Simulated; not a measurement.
# InSb: how settings move the results, part 3 of 4

Aim, for InSb: relax the cell with several choices of k mesh.

DFT PBE, scalar-relativistic, plane waves, PAW. Earlier steps stand in the parts before.

## Step 6: Relaxing with k mesh 4×4×2

Contents of input.yaml:

```yaml
crystal:
  lattice:
    - [2.312547475, -4.002622895, 0.0]
    - [2.312547475, 4.002622895, 0.0]
    - [0.0, 0.0, 7.6162979]
  atoms:
    - { symbol: In, position: [0.33188154, 0.66811846, 0.48814893] }
    - { symbol: In, position: [0.66811846, 0.33188154, 0.98814893] }
    - { symbol: Sb, position: [0.33449833, 0.66550167, 0.86185107] }
    - { symbol: Sb, position: [0.66550167, 0.33449833, 0.36185107] }
basis:
  ecutwfc: 420
kpoints:
  mp_grid: { grid: [4, 4, 2] }
hamiltonian:
  xc: pbe
scf:
  occupations: { method: gaussian, width: 0.1 }
output:
  forces: true
  stress: true
  eigenvalues: true
relax:
  adjacent_minimum: "off"
  f_tol: 0.01
  max_steps: 60
  cell: { stress_tol: 0.05 }
```

Command:

```console
$ dft run input.yaml --threads 1 --pin off --max-ram 2560MiB --backend cpu --events-out ev --progress --plain --runs-dir out
```

Output:

```text
Warning: RAYON_NUM_THREADS=1 ignored (pool sized by the plan → 1); use --threads N
Engine: dft, x86_64-unknown-linux-gnu
Pseudopotentials: kind: paw
Pseudopotential: In, paw, valence charge 13, recommended cutoff 420 eV (normal), In.paw
Pseudopotential: Sb, paw, valence charge 15, recommended cutoff 420 eV (normal), Sb.paw
Functional definition: PBE
  parameter kappa = 0.804
  parameter beta = 0.06672455060314922
  exchange = pbe_x(kappa = kappa, mu = beta*pi^2/3)
  correlation = pbe_c(beta = beta)
Crystal: 4 atoms, lattice volume = 140.997 Å³
Basis set: ecut = 420 eV, 2779 PW (Γ), exchange–correlation on 64×64×108 points (8 copies of the dense FFT grid, shifted against one another)
Bands: 34, of which v1, the nominal top of the filled ones, is band 28 counted from 1 (27 counted from 0)
Symmetry: 4 space group operations
Space group: Cmc21 (ITA 36), of the structure as read, at distance tolerance 5.2e-5 Å
k-points: 14 of 32
Non-local potential: In, projectors of the file, l = 0: 2, l = 1: 2, l = 2: 2, l = 3: 2
Non-local potential: Sb, projectors of the file, l = 0: 2, l = 1: 2, l = 2: 2, l = 3: 2
PAW form: soft (Blöchl's): semilocal exchange-correlation on the pseudo side does not see the compensation charge
PAW one-centre angular grid: In, 590 points (default); XC on 64 Gauss nodes
PAW one-centre angular grid: Sb, 590 points (default); XC on 64 Gauss nodes
Initial density: superposition of atomic densities (neutral atoms: chi_scale 0, normalization atom), corrected by the library's trained network
Initial wavefunctions: pseudopotential atomic-orbital guess
Functional: x = pbe(κ = 0.804, μ = 0.2195149727645171), c = pbe(β = 0.06672455060314922)
SCF iter   1: F=—  HF=-24164.992847 eV  |F-HF|=—  |Δ(HF+E_count)|=         —  Δρ=1.51e-3  dr2=6.65e-3  ethr=1.77e-3  ⟨swp⟩=6.4  Hψ=2010  notcnv=0
preconditioner: auto → LDOS  [metal: Δε(μ)=0.016 eV  Ē_g=13.286 eV  σ=0.100 eV  W_gap=0.09  n_scr=34 (ndim 8)  ℏωp=18.8 eV  f_vac=0.114  D(μ)=0.77/eV (n_scr^D=2)  β→1.0]
SCF iter   2: F=—  HF=-24164.988995 eV  |F-HF|=—  |Δ(HF+E_count)|=   3.85e-3  Δρ=1.47e-3  dr2=4.23e-3  ethr=1.19e-5  ⟨swp⟩=3.0  Hψ=1218  notcnv=0
SCF iter   3: F=—  HF=-24164.987245 eV  |F-HF|=—  |Δ(HF+E_count)|=   1.75e-3  Δρ=2.05e-4  dr2=6.68e-5  ethr=7.55e-6  ⟨swp⟩=2.0  Hψ=705  notcnv=0
SCF iter   4: F=—  HF=-24164.987256 eV  |F-HF|=—  |Δ(HF+E_count)|=   1.08e-5  Δρ=5.16e-5  dr2=3.34e-6  ethr=1.19e-7  ⟨swp⟩=2.0  Hψ=846  notcnv=0
SCF iter   5: F=—  HF=-24164.987255 eV  |F-HF|=—  |Δ(HF+E_count)|=   2.05e-7  Δρ=1.58e-5  dr2=3.66e-7  ethr=5.97e-9  ⟨swp⟩=2.0  Hψ=846  notcnv=0
SCF iter   6: F=-24164.987256 eV  HF=-24164.987256 eV  |F-HF|=1.38e-8  |Δ(HF+E_count)|=   1.68e-7  Δρ=4.18e-6  dr2=2.38e-8  ethr=1.79e-10  ⟨swp⟩=9.5  Hψ=2192  notcnv=0
SCF 1 converged in 6 iterations: F = -24164.987256 eV  dr2 = 2.38e-8
relax step   1: F+E_penalty+E_count = -24164.98725561 eV  Δ(F+E_penalty+E_count) = +0.000e0 eV  max|allowed force component| = 5.549e-2 eV/Å  Δτ_max = 0.0000 Å  P = +1.753 GPa  Ω = 140.997 Å³  (6 SCF iters, dr2 threshold 1.00e-7 eV, accepted)
Crystal: 4 atoms, lattice volume = 151.036 Å³
Basis set: ecut = 420 eV, 2931 PW (Γ), exchange–correlation on 64×64×108 points (8 copies of the dense FFT grid, shifted against one another)
Initial density: handed on by an earlier stage of this run
Initial wavefunctions: those handed on with the density
iter 1 solved again at ethr=1.03e-5 eV; its pass at ethr=3.10e-3 eV (dr2=5.78e-3 eV) is discarded
SCF iter   1: F=—  HF=-24165.008182 eV  |F-HF|=—  |Δ(HF+E_count)|=         —  Δρ=1.66e-3  dr2=4.85e-3  ethr=1.03e-5  ⟨swp⟩=2.6  Hψ=2950  notcnv=0
preconditioner: auto → LDOS  [metal: Δε(μ)=0.003 eV  Ē_g=13.028 eV  σ=0.100 eV  W_gap=0.02  n_scr=34 (ndim 8)  ℏωp=18.1 eV  f_vac=0.140  D(μ)=0.83/eV (n_scr^D=2)  β→1.0]
SCF iter   2: F=—  HF=-24165.009400 eV  |F-HF|=—  |Δ(HF+E_count)|=   1.22e-3  Δρ=3.55e-4  dr2=2.38e-4  ethr=8.66e-6  ⟨swp⟩=2.0  Hψ=589  notcnv=0
SCF iter   3: F=—  HF=-24165.009449 eV  |F-HF|=—  |Δ(HF+E_count)|=   4.88e-5  Δρ=2.76e-4  dr2=1.78e-4  ethr=4.25e-7  ⟨swp⟩=2.1  Hψ=873  notcnv=0
SCF iter   4: F=—  HF=-24165.009380 eV  |F-HF|=—  |Δ(HF+E_count)|=   6.90e-5  Δρ=3.39e-5  dr2=1.73e-6  ethr=3.18e-7  ⟨swp⟩=2.0  Hψ=729  notcnv=0
SCF iter   5: F=-24165.009381 eV  HF=-24165.009381 eV  |F-HF|=3.20e-10  |Δ(HF+E_count)|=   9.51e-7  Δρ=6.09e-6  dr2=5.70e-8  ethr=7.14e-10  ⟨swp⟩=7.5  Hψ=2082  notcnv=0
SCF 2 converged in 5 iterations: F = -24165.009381 eV  dr2 = 5.70e-8
relax step   2: F+E_penalty+E_count = -24165.00938068 eV  Δ(F+E_penalty+E_count) = -2.213e-2 eV  max|allowed force component| = 4.064e-2 eV/Å  Δτ_max = 0.0080 Å  P = -0.846 GPa  Ω = 151.036 Å³  energy of the carried Pulay correction = -1.909e-3 eV  (5 SCF iters, dr2 threshold 4.00e-7 eV, accepted)
Crystal: 4 atoms, lattice volume = 147.628 Å³
Basis set: ecut = 420 eV, 2875 PW (Γ), exchange–correlation on 64×64×108 points (8 copies of the dense FFT grid, shifted against one another)
iter 1 solved again at ethr=1.09e-6 eV; its pass at ethr=3.10e-3 eV (dr2=6.08e-4 eV) is discarded
SCF iter   1: F=—  HF=-24165.020263 eV  |F-HF|=—  |Δ(HF+E_count)|=         —  Δρ=5.68e-4  dr2=5.20e-4  ethr=1.09e-6  ⟨swp⟩=2.1  Hψ=2633  notcnv=0
preconditioner: auto → LDOS  [insulator: Δε(μ)=0.156 eV  Ē_g=13.105 eV  σ=0.100 eV  W_gap=0.50  n_scr=34 (ndim 8)  ℏωp=18.3 eV  f_vac=0.118  D(μ)=0.86/eV (n_scr^D=2)  ε∞_Penn≈3.0  β→1.0]
SCF iter   2: F=—  HF=-24165.020349 eV  |F-HF|=—  |Δ(HF+E_count)|=   8.60e-5  Δρ=1.24e-4  dr2=2.45e-5  ethr=9.28e-7  ⟨swp⟩=2.0  Hψ=589  notcnv=0
SCF iter   3: F=—  HF=-24165.020350 eV  |F-HF|=—  |Δ(HF+E_count)|=   1.15e-6  Δρ=8.61e-5  dr2=1.46e-5  ethr=4.37e-8  ⟨swp⟩=2.0  Hψ=869  notcnv=0
SCF iter   4: F=—  HF=-24165.020345 eV  |F-HF|=—  |Δ(HF+E_count)|=   5.59e-6  Δρ=1.98e-5  dr2=7.90e-7  ethr=2.61e-8  ⟨swp⟩=2.0  Hψ=721  notcnv=0
SCF iter   5: F=-24165.020344 eV  HF=-24165.020344 eV  |F-HF|=2.79e-8  |Δ(HF+E_count)|=   2.59e-7  Δρ=4.62e-6  dr2=3.37e-8  ethr=7.14e-10  ⟨swp⟩=7.0  Hψ=1962  notcnv=0
SCF 3 converged in 5 iterations: F = -24165.020344 eV  dr2 = 3.37e-8
relax step   3: F+E_penalty+E_count = -24165.02034439 eV  Δ(F+E_penalty+E_count) = -1.096e-2 eV  max|allowed force component| = 2.084e-3 eV/Å  Δτ_max = 0.0040 Å  P = -0.077 GPa  Ω = 147.628 Å³  energy of the carried Pulay correction = -1.276e-3 eV  (5 SCF iters, dr2 threshold 4.00e-7 eV, accepted)
Crystal: 4 atoms, lattice volume = 147.280 Å³
iter 1 solved again at ethr=5.67e-8 eV; its pass at ethr=3.10e-3 eV (dr2=3.18e-5 eV) is discarded
SCF iter   1: F=—  HF=-24165.020507 eV  |F-HF|=—  |Δ(HF+E_count)|=         —  Δρ=1.17e-4  dr2=1.48e-5  ethr=5.67e-8  ⟨swp⟩=3.0  Hψ=2549  notcnv=0
preconditioner: auto → LDOS  [insulator: Δε(μ)=0.170 eV  Ē_g=13.112 eV  σ=0.100 eV  W_gap=0.51  n_scr=34 (ndim 8)  ℏωp=18.4 eV  f_vac=0.122  D(μ)=0.83/eV (n_scr^D=2)  ε∞_Penn≈3.0  β→1.0]
SCF iter   2: F=—  HF=-24165.020512 eV  |F-HF|=—  |Δ(HF+E_count)|=   4.68e-6  Δρ=4.12e-5  dr2=3.28e-6  ethr=2.64e-8  ⟨swp⟩=2.0  Hψ=792  notcnv=0
SCF iter   3: F=—  HF=-24165.020511 eV  |F-HF|=—  |Δ(HF+E_count)|=   7.63e-7  Δρ=2.24e-5  dr2=1.09e-6  ethr=5.87e-9  ⟨swp⟩=2.0  Hψ=869  notcnv=0
SCF iter   4: F=—  HF=-24165.020511 eV  |F-HF|=—  |Δ(HF+E_count)|=   3.63e-7  Δρ=6.93e-6  dr2=1.02e-7  ethr=1.95e-9  ⟨swp⟩=2.1  Hψ=723  notcnv=0
SCF iter   5: F=-24165.020510 eV  HF=-24165.020510 eV  |F-HF|=3.08e-9  |Δ(HF+E_count)|=   3.37e-8  Δρ=1.37e-6  dr2=3.59e-9  ethr=4.21e-11  ⟨swp⟩=6.0  Hψ=1949  notcnv=0
SCF 4 converged in 5 iterations: F = -24165.020510 eV  dr2 = 3.59e-9
relax step   4: F+E_penalty+E_count = -24165.02051049 eV  Δ(F+E_penalty+E_count) = -1.661e-4 eV  max|allowed force component| = 1.805e-3 eV/Å  Δτ_max = 0.0021 Å  P = +0.006 GPa  Ω = 147.280 Å³  energy of the carried Pulay correction = -1.211e-3 eV  (5 SCF iters, dr2 threshold 2.36e-8 eV, accepted)
Initial wavefunctions: pseudopotential atomic-orbital guess (no wavefunctions were taken with the density)
iter 1 solved again at ethr=4.18e-7 eV; its pass at ethr=3.10e-3 eV (dr2=2.34e-4 eV) is discarded
SCF iter   1: F=—  HF=-24165.021628 eV  |F-HF|=—  |Δ(HF+E_count)|=         —  Δρ=5.82e-5  dr2=9.20e-7  ethr=4.18e-7  ⟨swp⟩=3.0  Hψ=3167  notcnv=0
SCF iter   2: F=—  HF=-24165.021636 eV  |F-HF|=—  |Δ(HF+E_count)|=   8.21e-6  Δρ=2.39e-5  dr2=5.92e-7  ethr=1.64e-9  ⟨swp⟩=2.4  Hψ=877  notcnv=0
SCF iter   3: F=—  HF=-24165.021635 eV  |F-HF|=—  |Δ(HF+E_count)|=   2.78e-7  Δρ=5.10e-6  dr2=3.46e-8  ethr=1.06e-9  ⟨swp⟩=2.0  Hψ=729  notcnv=0
SCF iter   4: F=—  HF=-24165.021635 eV  |F-HF|=—  |Δ(HF+E_count)|=   4.26e-9  Δρ=6.82e-7  dr2=4.47e-10  ethr=6.19e-11  ⟨swp⟩=2.0  Hψ=727  notcnv=0
SCF iter   5: F=—  HF=-24165.021635 eV  |F-HF|=—  |Δ(HF+E_count)|=  3.86e-10  Δρ=2.20e-7  dr2=6.88e-11  ethr=1.00e-12  ⟨swp⟩=6.8  Hψ=2205  notcnv=0
SCF iter   6: F=-24165.021635 eV  HF=-24165.021635 eV  |F-HF|=1.09e-11  |Δ(HF+E_count)|=  1.46e-11  Δρ=3.24e-8  dr2=1.00e-12  ethr=1.00e-12  ⟨swp⟩=5.0  Hψ=1623  notcnv=0
SCF 5 converged in 6 iterations: F = -24165.021635 eV  dr2 = 1.00e-12
relax step   5: F+E_penalty+E_count = -24165.02163544 eV  Δ(F+E_penalty+E_count) = -1.125e-3 eV  max|allowed force component| = 1.821e-3 eV/Å  Δτ_max = 0.0000 Å  P = +0.000 GPa  Ω = 147.280 Å³  stress off target by 2.27e-3 GPa  SCF on the basis re-selected at this cell (its energy is not comparable with the rows above)  (6 SCF iters)
basis re-selected at this cell: Δ(F+E_penalty+E_count) = -1.125e-3 eV, ΔP = -0.006 GPa vs the last step (what re-selecting the basis moved, of the pressure what is left beyond the Pulay correction that the steps carried, after the strain that the cell walked since its last selection, with what the two solves' SCF thresholds leave and, on support functions, any second-order correction that the steps lacked; it is no measure of the basis error at this ecutwfc). This SCF's stress stands 2.27e-3 GPa from its target on what of the cell is left free (relax.cell.stress_tol is 5.00e-2 GPa) and its largest allowed force component is 1.82e-3 eV/Å (relax.f_tol is 1.00e-2 eV/Å): within both
SCF converged after 6 iterations
Free energy (F): -24165.021635 eV
Harris-Foulkes:  -24165.021635 eV  (|F-HF|=1.09e-11)
Internal energy: -24165.017490 eV  (E = F + TS)
E sigma→0 (E₀):  -24165.019563 eV
Entropy (-TS):   -0.004145 eV (-1.036 meV/atom)
Fermi energy:    6.482626 eV
--- Per-component energies (eV) ---
  E_band       = -565.832909
  E_kinetic    = 898.251383
  E_local      = -6613.969461  (includes V_loc(G=0)·N_el)
  E_nonlocal   = 1459.370086
  E_hartree    = 2839.258801
  E_xc         = -705.961789
  E_vxc        = -389.043734  (∫ρ·V_xc dr)
  E_paw        = -17462.208148  (= ΣΔE_a)
  E_vpaw       = -1598.958805  (= ΣTr[D̂ρ^β])
  E_aug_tail   = 0.000048  (compensation charges beyond the density's cutoff)
  E_ewald      = -4579.758411
  E_smearing   = -0.004145  (= −TS)
  E_closure    = -0.000000  (closes the sum)
  Σ components = -24165.021635   (vs F -24165.021635, Δ=0.00e0)
--- Forces (eV/Å), atoms counted from 1 ---
  atom   1  In     0.00000000    -0.00082848    -0.00182042
  atom   2  In    -0.00000000     0.00082848    -0.00182042
  atom   3  Sb     0.00000000    -0.00020287     0.00182060
  atom   4  Sb    -0.00000000     0.00020287     0.00182060
  max |Σ_I F_I| component: 3.49e-7 eV/Å
--- Stress (GPa, compression-positive) ---
        0.002274       0.000000      -0.000000
        0.000000       0.000680      -0.000000
       -0.000000      -0.000000      -0.002146
  P = ⅓ Tr σ = 0.0003 GPa (0.003 kbar)
--- Band table (eV; the first three rows and the last of 14) ---
  k-point 0: bands = ["-22.0240", "-22.0240", "-22.0159", "-22.0159", "-22.0154", "-22.0154", "-22.0042", "-22.0042", "-22.0036", "-22.0036", "-8.0701", "-8.0355", "-8.0285", "-8.0285", "-8.0174", "-8.0174", "-7.9719", "-7.9719", "-7.9657", "-7.9656", "-3.8231", "-2.6296", "1.1447", "5.4966", "5.4972", "5.8426", "6.3717", "6.4776", "6.4790", "6.6489", "9.2673", "9.2693", "9.6089", "10.7450"]
  k-point 1: bands = ["-22.0240", "-22.0240", "-22.0156", "-22.0156", "-22.0156", "-22.0156", "-22.0039", "-22.0039", "-22.0039", "-22.0039", "-8.0527", "-8.0527", "-8.0234", "-8.0234", "-8.0234", "-8.0234", "-7.9684", "-7.9684", "-7.9683", "-7.9683", "-3.3434", "-3.3434", "2.9005", "2.9005", "5.9182", "5.9182", "5.9190", "5.9190", "7.1784", "7.1784", "9.9348", "9.9348", "9.9355", "9.9355"]
  k-point 2: bands = ["-22.0237", "-22.0237", "-22.0161", "-22.0158", "-22.0157", "-22.0152", "-22.0041", "-22.0037", "-22.0036", "-22.0031", "-8.0807", "-8.0482", "-8.0270", "-8.0214", "-8.0091", "-8.0081", "-7.9751", "-7.9707", "-7.9694", "-7.9638", "-3.3962", "-2.3276", "1.1054", "3.3168", "3.6561", "4.8624", "5.6908", "5.9608", "7.7019", "7.9847", "9.7652", "9.9353", "9.9840", "11.5890"]
  k-point 13: bands = ["-22.0234", "-22.0234", "-22.0161", "-22.0161", "-22.0153", "-22.0153", "-22.0040", "-22.0040", "-22.0029", "-22.0029", "-8.0783", "-8.0783", "-8.0123", "-8.0123", "-8.0076", "-8.0076", "-7.9741", "-7.9741", "-7.9646", "-7.9646", "-2.4119", "-2.4119", "1.0400", "1.0400", "4.8052", "4.8052", "4.8943", "4.8943", "7.4164", "7.4164", "9.0093", "9.0093", "11.8588", "11.8588"]
--- Relaxed structure (4 steps of the walk, 4 accepted, 1 SCFs on fresh bases) ---
  F+E_penalty+E_count = -24165.02163544 eV   max|allowed force component| = 1.821e-3 eV/Å   (the final SCF, on the basis selected at the relaxed cell)
  cell:  # Å, volume = 147.2802 Å³
    - [2.3517882109484045, -4.073278242355069, -3.3744936307592865e-18]
    - [2.3517882109484045, 4.073278242355069, -3.3744936307593004e-18]
    - [-1.1113782108847465e-17, -1.3527656344615504e-32, 7.687267946138843]
  atoms:
    - { symbol: In, position: [0.33318408969804725, 0.6668159103019526, 0.48803182088897057] }
    - { symbol: In, position: [0.6668159103019526, 0.33318408969804725, 0.9880318208889707] }
    - { symbol: Sb, position: [0.33345253194594715, 0.6665474680540531, 0.8619681791110293] }
    - { symbol: Sb, position: [0.6665474680540531, 0.33345253194594715, 0.3619681791110294] }
```

It took 14 s on 1 thread of Intel Xeon 6975P-C (Granite Rapids), shared host; peak memory 0.43 GiB.

The steps of the relaxation:

| step | E - E(step 1) (eV/cell) | largest force component (eV/Å) | pressure (GPa) | volume (Å³) |
| --- | --- | --- | --- | --- |
| 1 | 0.0000 | 0.0555 | 1.75 | 141.00 |
| 2 | -0.0221 | 0.0406 | -0.85 | 151.04 |
| 3 | -0.0331 | 0.0021 | -0.08 | 147.63 |
| 4 | -0.0333 | 0.0018 | 0.01 | 147.28 |
| 5 | -0.0344 | 0.0018 | 0.00 | 147.28 |

Step 1 is the start. Step 5 repeats the geometry before it on a plane-wave basis chosen anew for that cell, so its energy need not be comparable with the rows above.

Lengths and angles in the start's conventional setting:

|  | before | after | change |
| --- | --- | --- | --- |
| a (Å) | 4.625 | 4.704 | +1.7 % |
| b (Å) | 8.005 | 8.147 | +1.8 % |
| c (Å) | 7.616 | 7.687 | +0.9 % |
| volume (Å³/atom) | 35.25 | 36.82 | +4.5 % |
| shortest distance (Å) | 2.837 | 2.875 | +1.3 % |
| space group (0.01 Å) | Cmc2_1 | P6_3mc | changed |

Forces and stress were held to the start's 4 operations: a distortion of lower symmetry was not tested.

Result: -6041.2549 eV/atom at zero smearing, volume 36.82 Å³/atom and no gap on the mesh.

## Step 7: Relaxing with k mesh 4×4×4

input.yaml: that of step 6 with these lines changed.

```diff
@@ -13,3 +13,3 @@
 kpoints:
-  mp_grid: { grid: [4, 4, 2] }
+  mp_grid: { grid: [4, 4, 4] }
 hamiltonian:
```

Command:

```console
$ dft run input.yaml --threads 1 --pin off --max-ram 2560MiB --backend cpu --events-out ev --progress --plain --runs-dir out
```

Output, shortened:

```text
[...]
relax step   5: F+E_penalty+E_count = -24165.00371832 eV  Δ(F+E_penalty+E_count) = -1.080e-3 eV  max|allowed force component| = 4.794e-3 eV/Å  Δτ_max = 0.0000 Å  P = -0.006 GPa  Ω = 147.041 Å³  stress off target by 5.92e-3 GPa  SCF on the basis re-selected at this cell (its energy is not [...]
SCF converged after 5 iterations
Free energy (F): -24165.003718 eV
[...]
E sigma→0 (E₀):  -24165.002586 eV
[...]
    - [2.3513371647583474, 4.072711877391188, -3.1815475169848662e-18]
    - [-1.047832052501409e-17, -4.747670762656569e-33, 7.677305993498098]
  atoms:
    - { symbol: In, position: [0.33329463633167933, 0.6667053636683207, 0.48764597294503836] }
    - { symbol: In, position: [0.6667053636683207, 0.33329463633167933, 0.9876459729450383] }
    - { symbol: Sb, position: [0.33336939317276926, 0.666630606827231, 0.8623540270549618] }
    - { symbol: Sb, position: [0.666630606827231, 0.33336939317276926, 0.3623540270549616] }
```

Run time: 20 s. Hardware: 1 thread of Intel Xeon 6975P-C (Granite Rapids), shared host; peak memory 0.46 GiB.

Result: -6041.2506 eV/atom at zero smearing, volume 36.76 Å³/atom and no gap on the mesh.

(Continued in part 4 of 4.)
